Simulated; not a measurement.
# GeBr4: gradients and densities at the nuclei

Wanted: quadrupolar parameters for every site of GeBr4, with a sense of how robust they are. The cell is a refined structure from the COD. Planned: a single point, then a relaxation, then r2SCAN, then a check of ecutrho_ratio with magnetization.

Program: an electronic-structure code. Level of theory: DFT, PBE, plane-wave PAW, default files, scalar-relativistic, as far as a step names no other. These are calculated values, not measurements.

1 further run of the same task is left out (it didn't finish).

### 1 The system as given

It takes space group Pa-3 (No. 205, cubic). Conventional cell: a = 11.172 Å, b = 11.172 Å, c = 11.172 Å, α = 90.00°, β = 90.00°, γ = 90.00°. Around Ge (site symmetry 3) lie 4 Br at 2.26 to 2.27 Å. Around Br (site symmetry 3) lie 1 Ge at 2.26 Å. Around Br (site symmetry 1) lie 1 Ge at 2.27 Å.

Structure file:

```cif
data_structure
_symmetry_space_group_name_H-M 'Pa-3'
_symmetry_Int_Tables_number 205
_cell_length_a 11.1723
_cell_length_b 11.1723
_cell_length_c 11.1723
_cell_angle_alpha 90.000
_cell_angle_beta 90.000
_cell_angle_gamma 90.000
_cell_volume 1394.53
loop_
_atom_site_label
_atom_site_type_symbol
_atom_site_symmetry_multiplicity
_atom_site_Wyckoff_symbol
_atom_site_fract_x
_atom_site_fract_y
_atom_site_fract_z
_atom_site_occupancy
Ge1 Ge 8 c 0.13098 0.13098 0.13098 1
Br1 Br 8 c 0.24787 0.24787 0.24787 1
Br2 Br 24 d 0.02029 0.00838 0.24865 1
```

### 2 First run, atoms as given

Input file input.yaml:

```yaml
crystal:
  lattice:
    - [11.1723, 0.0, 0.0]
    - [0.0, 11.1723, 0.0]
    - [0.0, 0.0, 11.1723]
  atoms:
    - { symbol: Ge, position: [0.13098, 0.13098, 0.13098] }
    - { symbol: Ge, position: [0.36902, 0.86902, 0.63098] }
    - { symbol: Ge, position: [0.63098, 0.36902, 0.86902] }
    - { symbol: Ge, position: [0.86902, 0.63098, 0.36902] }
    - { symbol: Ge, position: [0.86902, 0.86902, 0.86902] }
    - { symbol: Ge, position: [0.63098, 0.13098, 0.36902] }
    - { symbol: Ge, position: [0.36902, 0.63098, 0.13098] }
    - { symbol: Ge, position: [0.13098, 0.36902, 0.63098] }
    - { symbol: Br, position: [0.24787, 0.24787, 0.24787] }
    - { symbol: Br, position: [0.25213, 0.75213, 0.74787] }
    - { symbol: Br, position: [0.74787, 0.25213, 0.75213] }
    - { symbol: Br, position: [0.75213, 0.74787, 0.25213] }
    - { symbol: Br, position: [0.75213, 0.75213, 0.75213] }
    - { symbol: Br, position: [0.74787, 0.24787, 0.25213] }
    - { symbol: Br, position: [0.25213, 0.74787, 0.24787] }
    - { symbol: Br, position: [0.24787, 0.25213, 0.74787] }
    - { symbol: Br, position: [0.02029, 0.00838, 0.24865] }
    - { symbol: Br, position: [0.47971, 0.99162, 0.74865] }
    - { symbol: Br, position: [0.52029, 0.49162, 0.75135] }
    - { symbol: Br, position: [0.97971, 0.50838, 0.25135] }
    - { symbol: Br, position: [0.24865, 0.02029, 0.00838] }
    - { symbol: Br, position: [0.74865, 0.47971, 0.99162] }
    - { symbol: Br, position: [0.75135, 0.52029, 0.49162] }
    - { symbol: Br, position: [0.25135, 0.97971, 0.50838] }
    - { symbol: Br, position: [0.00838, 0.24865, 0.02029] }
    - { symbol: Br, position: [0.99162, 0.74865, 0.47971] }
    - { symbol: Br, position: [0.49162, 0.75135, 0.52029] }
    - { symbol: Br, position: [0.50838, 0.25135, 0.97971] }
    - { symbol: Br, position: [0.97971, 0.99162, 0.75135] }
    - { symbol: Br, position: [0.52029, 0.00838, 0.25135] }
    - { symbol: Br, position: [0.47971, 0.50838, 0.24865] }
    - { symbol: Br, position: [0.02029, 0.49162, 0.74865] }
    - { symbol: Br, position: [0.75135, 0.97971, 0.99162] }
    - { symbol: Br, position: [0.25135, 0.52029, 0.00838] }
    - { symbol: Br, position: [0.24865, 0.47971, 0.50838] }
    - { symbol: Br, position: [0.74865, 0.02029, 0.49162] }
    - { symbol: Br, position: [0.99162, 0.75135, 0.97971] }
    - { symbol: Br, position: [0.00838, 0.25135, 0.52029] }
    - { symbol: Br, position: [0.50838, 0.24865, 0.47971] }
    - { symbol: Br, position: [0.49162, 0.74865, 0.02029] }
kpoints:
  mp_grid: { grid: [3, 3, 3] }
scf:
  occupations: { method: fermi_dirac, width: 0.02 }
hamiltonian:
  xc: pbe
  pseudopotentials: { kind: paw }
output:
  forces: true
  stress: true
  populations: true
  efg:
    quadrupole_moments_barn: { Ge: -0.196, Br: 0.2579 }
    contact_densities: true
```

Started as:

```bash
$ dft run input.yaml --threads 1 --pin off --max-ram 3072MiB --backend cpu --events-out ev --progress --plain --runs-dir out
```

What it wrote:

```text
Warning: RAYON_NUM_THREADS=1 ignored (pool sized by the plan → 1); use --threads N
Engine: dft, aarch64-unknown-linux-gnu
Pseudopotentials: kind: paw
Pseudopotential: Ge, paw, valence charge 14, recommended cutoff 420 eV (normal), Ge.paw
Pseudopotential: Br, paw, valence charge 7, recommended cutoff 420 eV (normal), Br.paw
Functional definition: PBE
  parameter kappa = 0.804
  parameter beta = 0.06672455060314922
  exchange = pbe_x(kappa = kappa, mu = beta*pi^2/3)
  correlation = pbe_c(beta = beta)
Crystal: 40 atoms, lattice volume = 1394.530 Å³
Basis set: ecut = 420 eV, 27201 PW (Γ), exchange–correlation on 150×150×150 points (8 copies of the dense FFT grid, shifted against one another)
Bands: 208, of which v1, the nominal top of the filled ones, is band 168 counted from 1 (167 counted from 0)
Symmetry: 24 space group operations
Space group: Pa-3 (ITA 205), of the structure as read, at distance tolerance 1.1e-4 Å
k-points: 4 of 27
Non-local potential: Ge, projectors of the file, l = 0: 2, l = 1: 2, l = 2: 3, l = 3: 1
Non-local potential: Br, projectors of the file, l = 0: 2, l = 1: 2, l = 2: 2
PAW form: soft (Blöchl's): semilocal exchange-correlation on the pseudo side does not see the compensation charge
PAW one-centre angular grid: Ge, 590 points (default); XC on 64 Gauss nodes
PAW one-centre angular grid: Br, 110 points (default); XC on 64 Gauss nodes
Initial density: superposition of atomic densities (neutral atoms: chi_scale 0, normalization atom), corrected by the library's trained network
Initial wavefunctions: pseudopotential atomic-orbital guess
Functional: x = pbe(κ = 0.804, μ = 0.2195149727645171), c = pbe(β = 0.06672455060314922)
SCF iter   1: F=—  HF=-123445.643541 eV  |F-HF|=—  |Δ(HF+E_count)|=         —  Δρ=8.09e-4  dr2=1.29e-2  ethr=1.77e-3  ⟨swp⟩=7.0  Hψ=3664  notcnv=0  defer=25
preconditioner: auto → Resta (q_TF=auto, 2.152 Å⁻¹)  ε∞=3.2  [insulator: Δε(μ)=3.197 eV  Ē_g=10.656 eV  σ=0.020 eV  W_gap=1.00  n_scr=250 (ndim 8)  ℏωp=15.9 eV  f_vac=0.066  D(μ)=0.00/eV (n_scr^D=0)  ε∞_Penn≈3.2]
SCF iter   2: F=—  HF=-123445.676654 eV  |F-HF|=—  |Δ(HF+E_count)|=   3.31e-2  Δρ=4.76e-4  dr2=2.82e-3  ethr=3.85e-6  ⟨swp⟩=3.0  Hψ=2062  notcnv=0  defer=128
SCF iter   3: F=—  HF=-123445.677199 eV  |F-HF|=—  |Δ(HF+E_count)|=   5.44e-4  Δρ=2.63e-4  dr2=6.75e-4  ethr=8.40e-7  ⟨swp⟩=3.0  Hψ=1472  notcnv=0  defer=128
SCF iter   4: F=—  HF=-123445.678074 eV  |F-HF|=—  |Δ(HF+E_count)|=   8.75e-4  Δρ=4.22e-5  dr2=5.68e-5  ethr=2.01e-7  ⟨swp⟩=2.0  Hψ=1192  notcnv=0  defer=128
SCF iter   5: F=—  HF=-123445.676665 eV  |F-HF|=—  |Δ(HF+E_count)|=   1.41e-3  Δρ=2.69e-5  dr2=1.30e-5  ethr=1.69e-8  ⟨swp⟩=2.0  Hψ=1008  notcnv=0  defer=128
SCF iter   6: F=—  HF=-123445.676664 eV  |F-HF|=—  |Δ(HF+E_count)|=   9.75e-7  Δρ=1.30e-5  dr2=4.67e-6  ethr=3.87e-9  ⟨swp⟩=2.5  Hψ=1260  notcnv=0  defer=128
SCF iter   7: F=—  HF=-123445.676663 eV  |F-HF|=—  |Δ(HF+E_count)|=   5.76e-7  Δρ=3.21e-6  dr2=1.77e-7  ethr=1.39e-9  ⟨swp⟩=2.5  Hψ=1218  notcnv=0  defer=128
SCF iter   8: F=-123445.676663 eV  HF=-123445.676663 eV  |F-HF|=6.98e-10  |Δ(HF+E_count)|=   1.32e-8  Δρ=4.80e-7  dr2=4.57e-9  ethr=2.98e-11  ⟨swp⟩=17.8  Hψ=4712  notcnv=0
SCF 1 converged in 8 iterations: F = -123445.676663 eV  dr2 = 4.57e-9
SCF converged after 8 iterations
Free energy (F): -123445.676663 eV
Harris-Foulkes:  -123445.676663 eV  (|F-HF|=6.98e-10)
Internal energy: -123445.676663 eV  (E = F + TS)
E sigma→0 (E₀):  -123445.676663 eV
Fermi energy:    2.448226 eV
--- Per-component energies (eV) ---
[... 14 lines left out ...]
--- Forces (eV/Å), atoms counted from 1 ---
  atom   1  Ge     0.01547191     0.01547191     0.01547191
  atom   2  Ge    -0.01547191    -0.01547191     0.01547191
  atom   3  Ge     0.01547191    -0.01547191    -0.01547191
  atom   4  Ge    -0.01547191     0.01547191    -0.01547191
  atom   5  Ge    -0.01547191    -0.01547191    -0.01547191
  atom   6  Ge     0.01547191     0.01547191    -0.01547191
  atom   7  Ge    -0.01547191     0.01547191     0.01547191
  atom   8  Ge     0.01547191    -0.01547191     0.01547191
  atom   9  Br     0.32907716     0.32907716     0.32907716
  atom  10  Br    -0.32907716    -0.32907716     0.32907716
  atom  11  Br     0.32907716    -0.32907716    -0.32907716
  atom  12  Br    -0.32907716     0.32907716    -0.32907716
  atom  13  Br    -0.32907716    -0.32907716    -0.32907716
  atom  14  Br     0.32907716     0.32907716    -0.32907716
  atom  15  Br    -0.32907716     0.32907716     0.32907716
  atom  16  Br     0.32907716    -0.32907716     0.32907716
  atom  17  Br    -0.31860567    -0.35642161     0.33487682
  atom  18  Br     0.31860567     0.35642161     0.33487682
  atom  19  Br    -0.31860567     0.35642161    -0.33487682
  atom  20  Br     0.31860567    -0.35642161    -0.33487682
  atom  21  Br     0.33487682    -0.31860567    -0.35642161
  atom  22  Br     0.33487682     0.31860567     0.35642161
  atom  23  Br    -0.33487682    -0.31860567     0.35642161
  atom  24  Br    -0.33487682     0.31860567    -0.35642161
  atom  25  Br    -0.35642161     0.33487682    -0.31860567
  atom  26  Br     0.35642161     0.33487682     0.31860567
  atom  27  Br     0.35642161    -0.33487682    -0.31860567
  atom  28  Br    -0.35642161    -0.33487682     0.31860567
  atom  29  Br     0.31860567     0.35642161    -0.33487682
  atom  30  Br    -0.31860567    -0.35642161    -0.33487682
  atom  31  Br     0.31860567    -0.35642161     0.33487682
  atom  32  Br    -0.31860567     0.35642161     0.33487682
  atom  33  Br    -0.33487682     0.31860567     0.35642161
  atom  34  Br    -0.33487682    -0.31860567    -0.35642161
  atom  35  Br     0.33487682     0.31860567    -0.35642161
  atom  36  Br     0.33487682    -0.31860567     0.35642161
  atom  37  Br     0.35642161    -0.33487682     0.31860567
  atom  38  Br    -0.35642161    -0.33487682    -0.31860567
  atom  39  Br    -0.35642161     0.33487682     0.31860567
  atom  40  Br     0.35642161     0.33487682    -0.31860567
  max |Σ_I F_I| component: 1.67e-16 eV/Å
--- Stress (GPa, compression-positive) ---
        2.589114      -0.000000       0.000000
       -0.000000       2.589114       0.000000
        0.000000       0.000000       2.589114
  P = ⅓ Tr σ = 2.5891 GPa (25.891 kbar)
--- PAW observables at the nuclei: V_zz in 10²¹ V/m², potentials from the cell's mean, atoms counted from 1 ---
  atom   1  Ge V_zz =    -0.188763   η = 0.0000   by run symmetry: allowed   C_q = +0.8946 MHz
            electrostatic potential = -4314.575715 V   contact ρ = 210238.089430 e/Å³
  atom   2  Ge V_zz =    -0.188763   η = 0.0000   by run symmetry: allowed   C_q = +0.8946 MHz
            electrostatic potential = -4314.575715 V   contact ρ = 210238.089430 e/Å³
  atom   3  Ge V_zz =    -0.188763   η = 0.0000   by run symmetry: allowed   C_q = +0.8946 MHz
            electrostatic potential = -4314.575715 V   contact ρ = 210238.089430 e/Å³
  atom   4  Ge V_zz =    -0.188763   η = 0.0000   by run symmetry: allowed   C_q = +0.8946 MHz
            electrostatic potential = -4314.575715 V   contact ρ = 210238.089430 e/Å³
  atom   5  Ge V_zz =    -0.188763   η = 0.0000   by run symmetry: allowed   C_q = +0.8946 MHz
            electrostatic potential = -4314.575715 V   contact ρ = 210238.089430 e/Å³
  atom   6  Ge V_zz =    -0.188763   η = 0.0000   by run symmetry: allowed   C_q = +0.8946 MHz
            electrostatic potential = -4314.575715 V   contact ρ = 210238.089430 e/Å³
  atom   7  Ge V_zz =    -0.188763   η = 0.0000   by run symmetry: allowed   C_q = +0.8946 MHz
            electrostatic potential = -4314.575715 V   contact ρ = 210238.089430 e/Å³
  atom   8  Ge V_zz =    -0.188763   η = 0.0000   by run symmetry: allowed   C_q = +0.8946 MHz
            electrostatic potential = -4314.575715 V   contact ρ = 210238.089430 e/Å³
  atom   9  Br V_zz =   +58.192611   η = 0.0000   by run symmetry: allowed   C_q = +362.8888 MHz
            electrostatic potential = -4903.964483 V   contact ρ = 293247.981001 e/Å³
  atom  10  Br V_zz =   +58.192611   η = 0.0000   by run symmetry: allowed   C_q = +362.8888 MHz
            electrostatic potential = -4903.964483 V   contact ρ = 293247.981001 e/Å³
  atom  11  Br V_zz =   +58.192611   η = 0.0000   by run symmetry: allowed   C_q = +362.8888 MHz
            electrostatic potential = -4903.964483 V   contact ρ = 293247.981001 e/Å³
  atom  12  Br V_zz =   +58.192611   η = 0.0000   by run symmetry: allowed   C_q = +362.8888 MHz
            electrostatic potential = -4903.964483 V   contact ρ = 293247.981001 e/Å³
  atom  13  Br V_zz =   +58.192611   η = 0.0000   by run symmetry: allowed   C_q = +362.8888 MHz
            electrostatic potential = -4903.964483 V   contact ρ = 293247.981001 e/Å³
  atom  14  Br V_zz =   +58.192611   η = 0.0000   by run symmetry: allowed   C_q = +362.8888 MHz
            electrostatic potential = -4903.964483 V   contact ρ = 293247.981001 e/Å³
  atom  15  Br V_zz =   +58.192611   η = 0.0000   by run symmetry: allowed   C_q = +362.8888 MHz
            electrostatic potential = -4903.964483 V   contact ρ = 293247.981001 e/Å³
  atom  16  Br V_zz =   +58.192611   η = 0.0000   by run symmetry: allowed   C_q = +362.8888 MHz
            electrostatic potential = -4903.964483 V   contact ρ = 293247.981001 e/Å³
  atom  17  Br V_zz =   +57.720235   η = 0.0098   by run symmetry: allowed   C_q = +359.9431 MHz
            electrostatic potential = -4903.918913 V   contact ρ = 293247.744178 e/Å³
  atom  18  Br V_zz =   +57.720235   η = 0.0098   by run symmetry: allowed   C_q = +359.9431 MHz
            electrostatic potential = -4903.918913 V   contact ρ = 293247.744178 e/Å³
  atom  19  Br V_zz =   +57.720235   η = 0.0098   by run symmetry: allowed   C_q = +359.9431 MHz
            electrostatic potential = -4903.918913 V   contact ρ = 293247.744178 e/Å³
  atom  20  Br V_zz =   +57.720235   η = 0.0098   by run symmetry: allowed   C_q = +359.9431 MHz
            electrostatic potential = -4903.918913 V   contact ρ = 293247.744178 e/Å³
  atom  21  Br V_zz =   +57.720235   η = 0.0098   by run symmetry: allowed   C_q = +359.9431 MHz
            electrostatic potential = -4903.918913 V   contact ρ = 293247.744178 e/Å³
  atom  22  Br V_zz =   +57.720235   η = 0.0098   by run symmetry: allowed   C_q = +359.9431 MHz
            electrostatic potential = -4903.918913 V   contact ρ = 293247.744178 e/Å³
  atom  23  Br V_zz =   +57.720235   η = 0.0098   by run symmetry: allowed   C_q = +359.9431 MHz
            electrostatic potential = -4903.918913 V   contact ρ = 293247.744178 e/Å³
  atom  24  Br V_zz =   +57.720235   η = 0.0098   by run symmetry: allowed   C_q = +359.9431 MHz
            electrostatic potential = -4903.918913 V   contact ρ = 293247.744178 e/Å³
  atom  25  Br V_zz =   +57.720235   η = 0.0098   by run symmetry: allowed   C_q = +359.9431 MHz
            electrostatic potential = -4903.918913 V   contact ρ = 293247.744178 e/Å³
  atom  26  Br V_zz =   +57.720235   η = 0.0098   by run symmetry: allowed   C_q = +359.9431 MHz
            electrostatic potential = -4903.918913 V   contact ρ = 293247.744178 e/Å³
  atom  27  Br V_zz =   +57.720235   η = 0.0098   by run symmetry: allowed   C_q = +359.9431 MHz
            electrostatic potential = -4903.918913 V   contact ρ = 293247.744178 e/Å³
  atom  28  Br V_zz =   +57.720235   η = 0.0098   by run symmetry: allowed   C_q = +359.9431 MHz
            electrostatic potential = -4903.918913 V   contact ρ = 293247.744178 e/Å³
  atom  29  Br V_zz =   +57.720235   η = 0.0098   by run symmetry: allowed   C_q = +359.9431 MHz
            electrostatic potential = -4903.918913 V   contact ρ = 293247.744178 e/Å³
  atom  30  Br V_zz =   +57.720235   η = 0.0098   by run symmetry: allowed   C_q = +359.9431 MHz
            electrostatic potential = -4903.918913 V   contact ρ = 293247.744178 e/Å³
  atom  31  Br V_zz =   +57.720235   η = 0.0098   by run symmetry: allowed   C_q = +359.9431 MHz
            electrostatic potential = -4903.918913 V   contact ρ = 293247.744178 e/Å³
  atom  32  Br V_zz =   +57.720235   η = 0.0098   by run symmetry: allowed   C_q = +359.9431 MHz
            electrostatic potential = -4903.918913 V   contact ρ = 293247.744178 e/Å³
  atom  33  Br V_zz =   +57.720235   η = 0.0098   by run symmetry: allowed   C_q = +359.9431 MHz
            electrostatic potential = -4903.918913 V   contact ρ = 293247.744178 e/Å³
  atom  34  Br V_zz =   +57.720235   η = 0.0098   by run symmetry: allowed   C_q = +359.9431 MHz
            electrostatic potential = -4903.918913 V   contact ρ = 293247.744178 e/Å³
  atom  35  Br V_zz =   +57.720235   η = 0.0098   by run symmetry: allowed   C_q = +359.9431 MHz
            electrostatic potential = -4903.918913 V   contact ρ = 293247.744178 e/Å³
  atom  36  Br V_zz =   +57.720235   η = 0.0098   by run symmetry: allowed   C_q = +359.9431 MHz
            electrostatic potential = -4903.918913 V   contact ρ = 293247.744178 e/Å³
  atom  37  Br V_zz =   +57.720235   η = 0.0098   by run symmetry: allowed   C_q = +359.9431 MHz
            electrostatic potential = -4903.918913 V   contact ρ = 293247.744178 e/Å³
  atom  38  Br V_zz =   +57.720235   η = 0.0098   by run symmetry: allowed   C_q = +359.9431 MHz
            electrostatic potential = -4903.918913 V   contact ρ = 293247.744178 e/Å³
  atom  39  Br V_zz =   +57.720235   η = 0.0098   by run symmetry: allowed   C_q = +359.9431 MHz
            electrostatic potential = -4903.918913 V   contact ρ = 293247.744178 e/Å³
  atom  40  Br V_zz =   +57.720235   η = 0.0098   by run symmetry: allowed   C_q = +359.9431 MHz
            electrostatic potential = -4903.918913 V   contact ρ = 293247.744178 e/Å³
--- Band table (eV) ---
[... 4 lines left out ...]
--- Löwdin populations: 40 sites ---
  site symbol       q [e]
     0     Ge     13.3943
     1     Ge     13.3943
     2     Ge     13.3943
     3     Ge     13.3943
     4     Ge     13.3943
     5     Ge     13.3943
     6     Ge     13.3943
     7     Ge     13.3943
     8     Br      7.0921
     9     Br      7.0921
    10     Br      7.0921
    11     Br      7.0921
    12     Br      7.0921
    13     Br      7.0921
    14     Br      7.0921
    15     Br      7.0921
    16     Br      7.0940
    17     Br      7.0940
    18     Br      7.0940
    19     Br      7.0940
    20     Br      7.0940
    21     Br      7.0940
    22     Br      7.0940
    23     Br      7.0940
    24     Br      7.0940
    25     Br      7.0940
    26     Br      7.0940
    27     Br      7.0940
    28     Br      7.0940
    29     Br      7.0940
    30     Br      7.0940
    31     Br      7.0940
    32     Br      7.0940
    33     Br      7.0940
    34     Br      7.0940
    35     Br      7.0940
    36     Br      7.0940
    37     Br      7.0940
    38     Br      7.0940
    39     Br      7.0940
  spilling = 0.005516 (of n_electrons = 336.000000)
```

Wall time 2.4 min (1 thread of Arm Neoverse V1, shared host); peak memory 2.1 GiB.

At the end: gap on the mesh 3.20 eV, largest force 0.584 eV/Å, pressure 2.6 GPa.

Like atoms gathered into sites:

| site | atoms | first shell | V_zz (10²¹ V/m²) | η | C_Q (MHz) |
| --- | --- | --- | --- | --- | --- |
| Ge | 1, 2, 3, 4, … | 4 Br at 2.26–2.27 Å | -0.19 | 0.00 | 0.895 (⁷³Ge) |
| Br9 | 9, 10, 11, 12, … | 1 Ge at 2.26 Å | 58.2 | 0.00 | 363 (⁸¹Br) |
| Br17 | 17, 18, 19, 20, … | 1 Ge at 2.27 Å | 57.7 | 0.01 | 360 (⁸¹Br) |

V_zz is the principal component of the electric field gradient with the largest magnitude, η = (V_xx − V_yy)/V_zz and C_Q = eQV_zz/h. Q values from Pyykkö, Mol. Phys. 116, 1328 (2018).

Direction of the V_zz axis (Cartesian unit vector):

| site | atom | x | y | z |
| --- | --- | --- | --- | --- |
| Ge | 1 | 0.58 | 0.58 | 0.58 |
| Br9 | 9 | 0.58 | 0.58 | 0.58 |
| Br17 | 17 | 0.54 | 0.60 | -0.59 |

[end of part 1 of 4]
